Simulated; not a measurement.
# InSb: a line through a two-coordinate scan, part 2 of 2

One line of a two-coordinate grid on InSb (Fm-3m, No. 225; 2 atoms in the cell): normal strain along x is varied, at amplitude of mode 4 (97 cm⁻¹) = −0.066 Å.

DFT PBE, scalar-relativistic, plane waves, PAW. The steps go on from the part before.

## 8. The run at (−0.066 Å, 2.33 %)

input.yaml reads:

```yaml
crystal:
  lattice:
    - [0.0, 3.0751837979, 3.0751837979]
    - [3.1468355804, 0.0, 3.0751837979]
    - [3.1468355804, 3.0751837979, 0.0]
  atoms:
    - { symbol: In, position: [0.0107310659, -0.0107310659, -0.0107310659] }
    - { symbol: Sb, position: [0.4898807529, 0.5101192471, 0.5101192471] }
basis:
  ecutwfc: 420
kpoints:
  mp_grid: { grid: [12, 12, 12] }
hamiltonian:
  xc: pbe
  pseudopotentials: { kind: paw, paw: { folder: soft_1 } }
scf:
  occupations: { method: gaussian, width: 0.15 }
output:
  forces: true
  stress: true
  eigenvalues: true
```

Run with:

```console
dft run input.yaml --threads 1 --pin off --max-ram 2048MiB --backend cpu --events-out ev --progress --plain --runs-dir out
```

Output (excerpt; [...] marks lines left out):

```text
Warning: RAYON_NUM_THREADS=1 ignored (pool sized by the plan → 1); use --threads N
[...]
Pseudopotentials: kind: paw
Pseudopotential: In, paw, valence charge 13, recommended cutoff 420 eV (normal), <dir>
Pseudopotential: Sb, paw, valence charge 15, recommended cutoff 420 eV (normal), <dir>
Functional definition: PBE
[...]
Crystal: 2 atoms, lattice volume = 59.518 Å³
Basis set: ecut = 420 eV, 1179 PW (Γ), exchange–correlation on 60×60×60 points (8 copies of the dense FFT grid, shifted against one another)
Bands: 18, of which v1, the nominal top of the filled ones, is band 14 counted from 1 (13 counted from 0)
Symmetry: 8 space group operations
Space group: I4mm (ITA 107), of the structure as read, at distance tolerance 3.9e-5 Å
k-points: 163 of 1728 (time reversal used)
[...]
SCF iter   1: F=—  HF=-12082.455188 eV  |F-HF|=—  |Δ(HF+E_count)|=         —  Δρ=1.57e-2  dr2=1.13e-1  ethr=3.10e-3  ⟨swp⟩=5.9  Hψ=15115  notcnv=0
[...]
SCF iter   8: F=-12082.439800 eV  HF=-12082.439800 eV  |F-HF|=9.35e-10  |Δ(HF+E_count)|=   6.27e-8  Δρ=2.65e-6  dr2=6.76e-9  ethr=3.57e-10  ⟨swp⟩=6.0  Hψ=12774  notcnv=0
[...]
SCF converged after 8 iterations
Free energy (F): -12082.439800 eV
[...]
E sigma→0 (E₀):  -12082.431587 eV
Entropy (-TS):   -0.016425 eV (-8.212 meV/atom)
Fermi energy:    9.045642 eV
[...]
--- Forces (eV/Å), atoms counted from 1 ---
  atom   1  In     0.15441234    -0.00000000     0.00000000
  atom   2  Sb    -0.15441208     0.00000000     0.00000000
[...]
--- Stress (GPa, compression-positive) ---
       -1.217725       0.000000       0.000000
        0.000000      -0.606551      -0.000000
        0.000000      -0.000000      -0.606551
  P = ⅓ Tr σ = -0.8103 GPa (-8.103 kbar)
--- Band table (eV; the first three rows and the last of 163) ---
  k-point 0: bands = ["-19.5597", "-19.5549", "-19.5500", "-19.5465", "-19.5465", "-5.3137", "-5.3123", "-5.2910", "-5.2873", "-5.2873", "-1.6800", "8.3835", "8.9731", "8.9731", "9.1667", "14.6319", "14.8902", "14.8902"]
[...]
```

Wall time 25 s (1 thread of Arm Neoverse N1, shared host); peak memory 0.45 GiB.

Energy on the map's scale: 19 meV.

## 9. Changed: lower_state_search off, ecutwfc left out

input.yaml, as its differences from that of step 8:

```diff
@@ -8,4 +8,2 @@
     - { symbol: Sb, position: [0.4898807529, 0.5101192471, 0.5101192471] }
-basis:
-  ecutwfc: 420
 kpoints:
@@ -17,5 +15,6 @@
   occupations: { method: gaussian, width: 0.15 }
+  lower_state_search: "off"
 output:
   forces: true
+  eigenvalues: true
   stress: true
-  eigenvalues: true
```

Run with:

```console
dft run input.yaml --threads 1 --pin off --max-ram 2048MiB --backend cpu --events-out ev --progress --plain --runs-dir out
```

Output (excerpt; [...] marks lines left out):

```text
Warning: RAYON_NUM_THREADS=1 ignored (pool sized by the plan → 1); use --threads N
[...]
Pseudopotentials: kind: paw
Pseudopotential: In, paw, valence charge 13, recommended cutoff 420 eV (normal), <dir>
Pseudopotential: Sb, paw, valence charge 15, recommended cutoff 420 eV (normal), <dir>
Functional definition: PBE
[...]
Crystal: 2 atoms, lattice volume = 59.518 Å³
Basis set: ecut = 420 eV, 1179 PW (Γ), exchange–correlation on 60×60×60 points (8 copies of the dense FFT grid, shifted against one another)
Bands: 18, of which v1, the nominal top of the filled ones, is band 14 counted from 1 (13 counted from 0)
Symmetry: 8 space group operations
Space group: I4mm (ITA 107), of the structure as read, at distance tolerance 3.9e-5 Å
k-points: 163 of 1728 (time reversal used)
[...]
SCF iter   1: F=—  HF=-12082.455188 eV  |F-HF|=—  |Δ(HF+E_count)|=         —  Δρ=1.57e-2  dr2=1.13e-1  ethr=3.10e-3  ⟨swp⟩=5.9  Hψ=15115  notcnv=0
[...]
SCF iter   8: F=-12082.439800 eV  HF=-12082.439800 eV  |F-HF|=9.35e-10  |Δ(HF+E_count)|=   6.27e-8  Δρ=2.65e-6  dr2=6.76e-9  ethr=3.57e-10  ⟨swp⟩=6.0  Hψ=12774  notcnv=0
[...]
SCF converged after 8 iterations
Free energy (F): -12082.439800 eV
[...]
E sigma→0 (E₀):  -12082.431587 eV
Entropy (-TS):   -0.016425 eV (-8.212 meV/atom)
Fermi energy:    9.045642 eV
[...]
--- Forces (eV/Å), atoms counted from 1 ---
  atom   1  In     0.15441234    -0.00000000     0.00000000
  atom   2  Sb    -0.15441208     0.00000000     0.00000000
[...]
--- Stress (GPa, compression-positive) ---
       -1.217725       0.000000       0.000000
        0.000000      -0.606551      -0.000000
        0.000000      -0.000000      -0.606551
  P = ⅓ Tr σ = -0.8103 GPa (-8.103 kbar)
--- Band table (eV; the first three rows and the last of 163) ---
  k-point 0: bands = ["-19.5597", "-19.5549", "-19.5500", "-19.5465", "-19.5465", "-5.3137", "-5.3123", "-5.2910", "-5.2873", "-5.2873", "-1.6800", "8.3835", "8.9731", "8.9731", "9.1667", "14.6319", "14.8902", "14.8902"]
[...]
```

It took 25 s on 1 thread of Arm Neoverse N1, shared host; peak memory 0.45 GiB.

| run | ending | energy change | pressure (GPa) | gap (eV) | force (eV/Å) | cycles | time |
| --- | --- | --- | --- | --- | --- | --- | --- |
| step 8 | converged | 0 | -0.8 | 0.00 | 0.15 | 8 | 25 s |
| variant | converged | 0.0 meV/atom | -0.8 | 0.00 | 0.15 | 8 | 25 s |

The changed input (search for lower states) leaves the energy the same to the digits printed.

## 10. Point (−0.066 Å, 4.67 %)

input.yaml, as its differences from that of step 8:

```diff
@@ -3,4 +3,4 @@
     - [0.0, 3.0751837979, 3.0751837979]
-    - [3.1468355804, 0.0, 3.0751837979]
-    - [3.1468355804, 3.0751837979, 0.0]
+    - [3.2187948813, 0.0, 3.0751837979]
+    - [3.2187948813, 3.0751837979, 0.0]
   atoms:
```

Run with:

```console
dft run input.yaml --threads 1 --pin off --max-ram 2048MiB --backend cpu --events-out ev --progress --plain --runs-dir out
```

Output (excerpt; [...] marks lines left out):

```text
[...]
SCF converged after 8 iterations
Free energy (F): -12082.422354 eV
[...]
E sigma→0 (E₀):  -12082.414045 eV
Entropy (-TS):   -0.016617 eV (-8.309 meV/atom)
Fermi energy:    8.741823 eV
[...]
--- Forces (eV/Å), atoms counted from 1 ---
  atom   1  In     0.05134565     0.00000000     0.00000000
  atom   2  Sb    -0.05134520     0.00000000     0.00000000
[...]
--- Stress (GPa, compression-positive) ---
       -2.791964       0.000000       0.000000
        0.000000      -1.049426      -0.000000
        0.000000      -0.000000      -1.049426
  P = ⅓ Tr σ = -1.6303 GPa (-16.303 kbar)
--- Band table (eV; the first three rows and the last of 163) ---
  k-point 0: bands = ["-19.8581", "-19.8491", "-19.8488", "-19.8427", "-19.8427", "-5.6080", "-5.6072", "-5.5882", "-5.5811", "-5.5811", "-1.8561", "7.9342", "8.5976", "8.5976", "8.9927", "13.8800", "14.6570", "14.6570"]
[...]
```

It took 29 s on 1 thread of Arm Neoverse N1, shared host; peak memory 0.45 GiB.

Energy on the map's scale: 36 meV.

## 11. The run at (−0.066 Å, 7.00 %)

input.yaml, as its differences from that of step 10:

```diff
@@ -3,4 +3,4 @@
     - [0.0, 3.0751837979, 3.0751837979]
-    - [3.2187948813, 0.0, 3.0751837979]
-    - [3.2187948813, 3.0751837979, 0.0]
+    - [3.2904466638, 0.0, 3.0751837979]
+    - [3.2904466638, 3.0751837979, 0.0]
   atoms:
```

Run with:

```console
dft run input.yaml --threads 1 --pin off --max-ram 2048MiB --backend cpu --events-out ev --progress --plain --runs-dir out
```

Output (excerpt; [...] marks lines left out):

```text
Warning: RAYON_NUM_THREADS=1 ignored (pool sized by the plan → 1); use --threads N
[...]
Pseudopotentials: kind: paw
Pseudopotential: In, paw, valence charge 13, recommended cutoff 420 eV (normal), <dir>
Pseudopotential: Sb, paw, valence charge 15, recommended cutoff 420 eV (normal), <dir>
Functional definition: PBE
[...]
Crystal: 2 atoms, lattice volume = 62.234 Å³
Basis set: ecut = 420 eV, 1227 PW (Γ), exchange–correlation on 60×64×64 points (8 copies of the dense FFT grid, shifted against one another)
Bands: 18, of which v1, the nominal top of the filled ones, is band 14 counted from 1 (13 counted from 0)
Symmetry: 8 space group operations
Space group: I4mm (ITA 107), of the structure as read, at distance tolerance 4.0e-5 Å
k-points: 163 of 1728 (time reversal used)
[...]
SCF iter   1: F=—  HF=-12082.412843 eV  |F-HF|=—  |Δ(HF+E_count)|=         —  Δρ=1.52e-2  dr2=1.17e-1  ethr=3.10e-3  ⟨swp⟩=5.9  Hψ=15047  notcnv=0
[...]
SCF iter   8: F=-12082.393938 eV  HF=-12082.393938 eV  |F-HF|=1.40e-9  |Δ(HF+E_count)|=   8.78e-8  Δρ=4.68e-6  dr2=2.41e-8  ethr=3.57e-10  ⟨swp⟩=6.1  Hψ=13278  notcnv=0
[...]
SCF converged after 8 iterations
Free energy (F): -12082.393938 eV
[...]
E sigma→0 (E₀):  -12082.385586 eV
Entropy (-TS):   -0.016704 eV (-8.352 meV/atom)
Fermi energy:    8.453372 eV
[...]
--- Forces (eV/Å), atoms counted from 1 ---
  atom   1  In    -0.03059698     0.00000000     0.00000000
  atom   2  Sb     0.03059729     0.00000000    -0.00000000
[...]
--- Stress (GPa, compression-positive) ---
       -3.862564       0.000000      -0.000000
        0.000000      -1.458666       0.000000
        0.000000       0.000000      -1.458666
  P = ⅓ Tr σ = -2.2600 GPa (-22.600 kbar)
--- Band table (eV; the first three rows and the last of 163) ---
  k-point 0: bands = ["-20.1428", "-20.1339", "-20.1301", "-20.1252", "-20.1252", "-5.8942", "-5.8911", "-5.8742", "-5.8653", "-5.8653", "-2.0287", "7.5148", "8.2426", "8.2426", "8.8155", "13.1961", "14.3771", "14.4325"]
[...]
```

Wall time 30 s (1 thread of Arm Neoverse N1, shared host); peak memory 0.46 GiB.

That is 65 meV from the zero.

## 12. Results

This closing draws on all 2 parts.

| normal strain along x (%) | step | energy (meV) | slope (meV per %) | pressure (GPa) | largest force on an atom (eV/Å) |
| --- | --- | --- | --- | --- | --- |
| −7.00 | 3 | 174 | −46 | 5.3 | 0.86 |
| −4.67 | 5 | 88 | −29 | 3.2 | 0.63 |
| −2.33 | 6 | 38 | −14 | 1.5 | 0.44 |
| 0.00 | 7 | 17 | −4 | 0.2 | 0.28 |
| 2.33 | 8 | 19 | 4 | −0.8 | 0.15 |
| 4.67 | 10 | 36 | 10 | −1.6 | 0.05 |
| 7.00 | 11 | 65 | 14 | −2.3 | 0.03 |

Energies count from the relaxed high-symmetry cell. Slopes come from the forces (and the stress, where the cell changes), not from differences of energies.

| run | outcome |
| --- | --- |
| step 4, run with eigensolver.kind davidson (against step 3) | 0.0 meV/atom |
| step 9, run with lower_state_search off, ecutwfc left out (against step 8) | 0.0 meV/atom |

**Reading.** The lowest point of the line is at 0.00 %, 17 meV from the zero. A fit to energies and slopes at the lowest point and its two neighbours puts the minimum at 0.955 %, with a curvature of about 3.5 meV per %². The highest point computed, at −7.00 %, lies 157 meV above the lowest. This is one cut through a surface in two coordinates; the map's lowest point lies off it. A rigid map gives upper bounds: relaxing the other coordinates can only lower a point. Spin-orbit coupling is left out for Sb.
